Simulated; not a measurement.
Program: an electronic-structure code.

The input (input.yaml):

```yaml
crystal:
  lattice:
    - [6.93365, 4.003145, 5.831067]
    - [-6.93365, 4.003145, 5.831067]
    - [0.0, -8.006289, 5.831067]
  atoms:
    - { symbol: Cs, position: [0.64137151, 0.85979085, 0.23975062] }
    - { symbol: Cs, position: [0.2541995, 0.63920058, 0.86924588] }
    - { symbol: Cs, position: [0.85856051, 0.256336, 0.64319285] }
    - { symbol: Cs, position: [0.36234207, 0.13533686, 0.75720565] }
    - { symbol: Cs, position: [0.74216935, 0.35649751, 0.12936531] }
    - { symbol: Cs, position: [0.14375883, 0.75363385, 0.349672] }
    - { symbol: Cs, position: [0.23740309, 0.24919987, 0.25841022] }
    - { symbol: Cs, position: [0.76801934, 0.75037617, 0.73916214] }
    - { symbol: Pb, position: [-0.0028314, 0.00034225, 6.241e-05] }
    - { symbol: Pb, position: [0.49684309, 0.50054244, 0.4984546] }
    - { symbol: Br, position: [0.05108847, 0.29731469, 0.95014213] }
    - { symbol: Br, position: [0.93707096, 0.06532259, 0.2934082] }
    - { symbol: Br, position: [0.28814186, 0.94750651, 0.07254327] }
    - { symbol: Br, position: [0.56989517, 0.20776922, 0.42211889] }
    - { symbol: Br, position: [0.20750092, 0.42661403, 0.57209271] }
    - { symbol: Br, position: [0.41464905, 0.55544871, 0.20414065] }
    - { symbol: Br, position: [0.93943806, 0.70104031, 0.05736637] }
    - { symbol: Br, position: [0.07035436, 0.94484286, 0.713794] }
    - { symbol: Br, position: [0.70533359, 0.05289715, 0.9309007] }
    - { symbol: Br, position: [0.43866123, 0.79401171, 0.58304522] }
    - { symbol: Br, position: [0.79510892, 0.570272, 0.43610365] }
    - { symbol: Br, position: [0.58527167, 0.43404786, 0.79146835] }
basis:
  ecutwfc: 420.0
kpoints:
  mp_grid: { grid: [1, 1, 1] }
hamiltonian:
  xc: pbe
scf:
  occupations: { method: fermi_dirac, width: 0.05 }
  lower_state_search: "off"
  max_iter: 2
md:
  timestep: 4.5
  n_steps: 25
  ensemble: nve
  temperature: 800.0
  initial_velocities: maxwell_boltzmann
  seed: 486062
```

Launched with:

```bash
$ dft run input.yaml --threads 2 --pin off --max-ram 5120MiB --backend cpu --events-out ev --progress --plain --runs-dir out
```

Q: Does this input run?

A: The calculation stopped without meeting its thresholds.

```
[...]
Error: did not converge after 2 iterations: dr2 = 3.02e-3 (threshold 2.20e-8), under the density mixer `msr1`, which `scf.mixing.algorithm: auto` chose by the deck's other keys (type `scf.mixing.algorithm: msr1` to keep it); raise `scf.max_iter`, which need not help a stalled SCF, or adjust the mixing (`scf.mixing`) or, under a smearing, its width (`scf.occupations.width`, in either direction: another width is another result); this run sums exchange and correlation on more points than the dense …
```

Cost: the run behind this (22 atoms in its input, 2 SCF iterations) lasted 1.4 s of wall time on 2 threads of Intel Xeon 6975P-C (Granite Rapids), with a peak memory of 0.83 GiB. The host was shared, and the program was a development build.
